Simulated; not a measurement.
# Cd: response to strain

Cd is deformed so: equal xx and yy strain of +2 %. What stress and forces result, by LAPW, PAW and all-electron datasets made for the crystal?

Computed with an electronic-structure code (DFT PBEsol, scalar-relativistic, unless a step's input says otherwise).

### Step 1. The structure to begin with

The structure is hexagonal, space group P6_3/mmc (No. 194). Conventional cell: a = 2.979 Å, b = 2.979 Å, c = 5.618 Å, α = 90.00°, β = 90.00°, γ = 120.00°. Cd (site symmetry -6m2) has 12 Cd at 2.98 to 3.29 Å as nearest neighbours.

Coordinates:

```
CELL_PARAMETERS angstrom
2.97887 0.00000 0.00000
-1.48944 2.57978 0.00000
0.00000 0.00000 5.61765
ATOMIC_POSITIONS crystal
Cd 0.33333 0.66667 0.25000
Cd 0.66667 0.33333 0.75000
```

Atoms are numbered in the order of the input: Cd1, Cd2.

### Step 2. After the deformation

Space group P6_3/mmc before, P6_3/mmc after.

### Step 3. LAPW, all electrons

input.yaml

```yaml
crystal:
  lattice:
    - [3.0384499583, 0.0, 0.0]
    - [-1.5192249791, 2.6313748519, 0.0]
    - [0.0, 0.0, 5.61765]
  atoms:
    - { symbol: Cd, position: [0.3333333333, 0.6666666667, 0.25] }
    - { symbol: Cd, position: [0.6666666667, 0.3333333333, 0.75] }
kpoints:
  mp_grid: { grid: [16, 16, 7] }
  band_path:
    path:
      - [0.0, 0.0, 0.0]
      - [0.5, 0.0, 0.0]
      - [0.3333333333, 0.3333333333, 0.0]
      - [0.0, 0.0, 0.0]
      - [0.0, 0.0, 0.5]
      - [0.5, 0.0, 0.5]
      - [0.3333333333, 0.3333333333, 0.5]
      - [0.0, 0.0, 0.5]
      - [0.5, 0.0, 0.5]
    npoints: 5
scf:
  occupations: { method: fermi_dirac, width: 0.05 }
hamiltonian:
  xc: pbesol
  pseudopotentials: { kind: all_electron, lapw: { basis_error: 0.001 } }
output:
  forces: true
  stress: true
  eigenvalues: true
```

Launch:

```bash
$ dft run input.yaml --threads 1 --pin off --max-ram 3072MiB --backend cpu --events-out ev --progress --plain --runs-dir out
```

Output, shortened:

```text
LAPW: plane waves up to 7.484 Å⁻¹, error target 1.0e-3 eV per atom; small_component_spin mean_spin; Cd in spheres of 1.519 Å, 20 of its electrons in bands, Dirac shells []
[...]
Pseudopotentials: kind: all_electron
Pseudopotential: Cd, LAPW, valence charge 20, Koelling and Harmon's equation, gaussian nucleus
Functional definition: PBEsol
[...]
Crystal: 2 atoms, lattice volume = 44.915 Å³
Basis set: ecut = 213.37753426737498 eV, 325 PW (Γ), exchange–correlation at level 2
Bands: 24, of which v1, the nominal top of the filled ones, is band 20 counted from 1 (19 counted from 0)
Symmetry: 24 space group operations
Space group: P63/mmc (ITA 194), of the structure as read, at distance tolerance 3.6e-5 Å
k-points: 120 of 1792
[...]
SCF iter   1: F=—  HF=-304330.227470 eV  |F-HF|=—  |Δ(HF+E_count)|=         —  Δρ=1.32e-2  dr2=5.98e-2  ethr=1.49e-4  ⟨swp⟩=3.0  Hψ=19649  notcnv=0
[...]
SCF iter   8: F=-304330.098733 eV  HF=-304330.098733 eV  |F-HF|=1.35e-8  |Δ(HF+E_count)|=   1.22e-7  Δρ=8.02e-6  dr2=3.37e-8  ethr=1.79e-9  ⟨swp⟩=2.0  Hψ=8306  notcnv=0
[...]
NSCF: frozen V_eff on 41 k-points
SCF converged after 8 iterations
Free energy (F): -304330.098733 eV
[...]
E sigma→0 (E₀):  -304330.096225 eV
Entropy (-TS):   -0.005017 eV (-2.508 meV/atom)
Fermi energy:    14.918183 eV
[...]
--- Forces (eV/Å), atoms counted from 1 ---
  atom   1  Cd     0.00000000     0.00000000     0.00000000
  atom   2  Cd     0.00000000     0.00000000     0.00000000
[...]
--- Stress (GPa, compression-positive) ---
       -3.876170       0.000000       0.000000
        0.000000      -3.876170       0.000000
        0.000000       0.000000      -2.964818
  P = ⅓ Tr σ = -3.5724 GPa (-35.724 kbar)
--- Band table (eV; the first three rows and the last of 120) ---
  k-point 0: bands = ["-87.9824", "-87.9814", "-49.0738", "-49.0561", "-49.0416", "-49.0416", "-49.0396", "-49.0396", "5.2432", "5.5163", "5.8086", "5.8086", "5.8605", "5.8605", "6.2514", "6.2606", "6.2606", "6.5188", "6.5188", "12.0347", "12.0606", "25.4808", "28.3385", "28.8118"]
[...]
```

It took 29 s on 1 thread of Arm Neoverse V2, shared host; peak memory 0.43 GiB.

This run gives: pressure -3.57 GPa; no gap.

### Step 4. PAW on the default files

input.yaml

```yaml
crystal:
  lattice:
    - [3.0384499583, 0.0, 0.0]
    - [-1.5192249791, 2.6313748519, 0.0]
    - [0.0, 0.0, 5.61765]
  atoms:
    - { symbol: Cd, position: [0.3333333333, 0.6666666667, 0.25] }
    - { symbol: Cd, position: [0.6666666667, 0.3333333333, 0.75] }
kpoints:
  mp_grid: { grid: [16, 16, 7] }
scf:
  occupations: { method: fermi_dirac, width: 0.05 }
hamiltonian:
  xc: pbesol
  pseudopotentials: { kind: paw }
output:
  forces: true
  stress: true
  eigenvalues: true
  efg: { contact_densities: true }
```

Launch:

```bash
$ dft run input.yaml --threads 1 --pin off --max-ram 3072MiB --backend cpu --events-out ev --progress --plain --runs-dir out
```

Output, shortened:

```text
Cd: output.efg is read without spin–orbit coupling, which moves field gradients at and beside such atoms by some per cent and up to a factor of two; PAW files take it under magnetization.noncollinear and magnetization.spin_orbit
[...]
Pseudopotentials: kind: paw
Pseudopotential: Cd, paw, valence charge 20, recommended cutoff 420 eV (normal)
Functional definition: PBEsol
[...]
Crystal: 2 atoms, lattice volume = 44.915 Å³
Basis set: ecut = 420 eV, 871 PW (Γ), exchange–correlation on 48×48×80 points (8 copies of the dense FFT grid, shifted against one another)
Bands: 24, of which v1, the nominal top of the filled ones, is band 20 counted from 1 (19 counted from 0)
Symmetry: 24 space group operations
Space group: P63/mmc (ITA 194), of the structure as read, at distance tolerance 3.6e-5 Å
k-points: 120 of 1792
[...]
Free energy (F): -16368.089558 eV
[...]
E sigma→0 (E₀):  -16368.087048 eV
Entropy (-TS):   -0.005019 eV (-2.510 meV/atom)
Fermi energy:    13.823414 eV
[...]
--- Forces (eV/Å), atoms counted from 1 ---
  atom   1  Cd    -0.00000000    -0.00000000     0.00000000
  atom   2  Cd    -0.00000000     0.00000000     0.00000000
[...]
--- Stress (GPa, compression-positive) ---
       -3.869923      -0.000000       0.000000
       -0.000000      -3.869923       0.000000
        0.000000       0.000000      -2.963749
  P = ⅓ Tr σ = -3.5679 GPa (-35.679 kbar)
--- PAW observables at the nuclei: V_zz in 10²¹ V/m², potentials from the cell's mean, atoms counted from 1 ---
  atom   1  Cd V_zz =    +5.882774   η = 0.0000   by run symmetry: allowed
            electrostatic potential = -7709.409804 V   contact ρ = 1034417.719308 e/Å³
  atom   2  Cd V_zz =    +5.882774   η = 0.0000   by run symmetry: allowed
            electrostatic potential = -7709.409804 V   contact ρ = 1034417.719308 e/Å³
--- Band table (eV; the first three rows and the last of 120) ---
[... band rows left out ...]
[...]
```

It took 6.3 s on 1 thread of Arm Neoverse V2, shared host; peak memory 0.39 GiB.

Read from it: pressure -3.57 GPa; no gap; Vzz Cd1 5.88 (η = 0.00) (10²¹ V/m²).

### Step 5. Datasets made for this crystal

input.yaml: that of step 4 with these lines changed.

```diff
@@ -14,3 +14,3 @@
   xc: pbesol
-  pseudopotentials: { kind: paw }
+  pseudopotentials: { kind: all_electron, datasets: crystal }
 output:
```

Launch:

```bash
$ dft run input.yaml --threads 1 --pin off --max-ram 3072MiB --backend cpu --events-out ev --progress --plain --runs-dir out
```

Output, shortened:

```text
[...]
band count auto-derived: 17 (N_el = 24.0; filled up to band 12; 16 by the electrons, moments and atoms)
Cd: output.efg is read without spin–orbit coupling, which moves field gradients at and beside such atoms by some per cent and up to a factor of two; PAW files take it under magnetization.noncollinear and magnetization.spin_orbit
[...]
Pseudopotentials: kind: all_electron
Pseudopotential: Cd, paw, valence charge 12, recommended cutoff 260 eV (normal), Koelling and Harmon's equation, gaussian nucleus
Functional definition: PBEsol
[...]
Crystal: 2 atoms, lattice volume = 44.915 Å³
Basis set: ecut = 260 eV, 411 PW (Γ), exchange–correlation on 32×32×60 points (8 copies of the dense FFT grid, shifted against one another)
Bands: 17, of which v1, the nominal top of the filled ones, is band 12 counted from 1 (11 counted from 0)
Symmetry: 24 space group operations
[...]
--- Forces (eV/Å), atoms counted from 1 ---
  atom   1  Cd     0.00000000    -0.00000000     0.00000000
  atom   2  Cd    -0.00000000     0.00000000     0.00000000
[...]
--- Stress (GPa, compression-positive) ---
       -3.877292      -0.000000       0.000000
       -0.000000      -3.877292       0.000000
        0.000000       0.000000      -2.967143
  P = ⅓ Tr σ = -3.5739 GPa (-35.739 kbar)
--- PAW observables at the nuclei: V_zz in 10²¹ V/m², potentials from the cell's mean, atoms counted from 1 ---
  atom   1  Cd V_zz =    +6.020027   η = 0.0000   by run symmetry: allowed
            electrostatic potential = -7707.476626 V   contact ρ = 1034387.865608 e/Å³
  atom   2  Cd V_zz =    +6.020027   η = 0.0000   by run symmetry: allowed
            electrostatic potential = -7707.476626 V   contact ρ = 1034387.865608 e/Å³
--- Band table (eV; the first three rows and the last of 120) ---
  k-point 0: bands = ["5.2434", "5.5165", "5.8087", "5.8087", "5.8606", "5.8606", "6.2514", "6.2608", "6.2608", "6.5190", "6.5190", "12.0347", "12.0605", "25.4808", "28.3383"]
[...]
```

Wall time 12 s (1 thread of Arm Neoverse V2, shared host); peak memory 0.44 GiB.

Result: pressure -3.57 GPa; no gap; Vzz Cd1 6.02 (η = 0.00) (10²¹ V/m²).

### Step 6. Side by side

Stress (GPa, compression positive):

| method | xx | yy | zz | yz | xz | xy |
| --- | --- | --- | --- | --- | --- | --- |
| LAPW | -3.88 | -3.88 | -2.96 | 0.00 | 0.00 | 0.00 |
| PAW | -3.87 | -3.87 | -2.96 | 0.00 | 0.00 | 0.00 |
| crystal datasets | -3.88 | -3.88 | -2.97 | 0.00 | 0.00 | 0.00 |

| method | pressure (GPa) | Vzz Cd1 (10²¹ V/m²) | SCF cycles, all passes |
| --- | --- | --- | --- |
| LAPW | -3.57 | – | 8 |
| PAW | -3.57 | 5.88 | 6 |
| crystal datasets | -3.57 | 6.02 | 8 |

### Step 7. Outcome

```
                                 quantity                                              value
                                 pressure  LAPW -3.57, PAW -3.57, crystal datasets -3.57 GPa
largest shear or deviatoric stress (LAPW)                                           0.61 GPa
```

In words: The largest part of the stress beyond the pressure is 0.61 GPa in size, in the zz component; the atoms are carried along and not relaxed. No run of the undeformed cell stands beside it, so the pressure holds what the given cell had before the change. PAW: stress within 0.01 GPa of LAPW. Crystal datasets: stress within 0.01 GPa of LAPW.
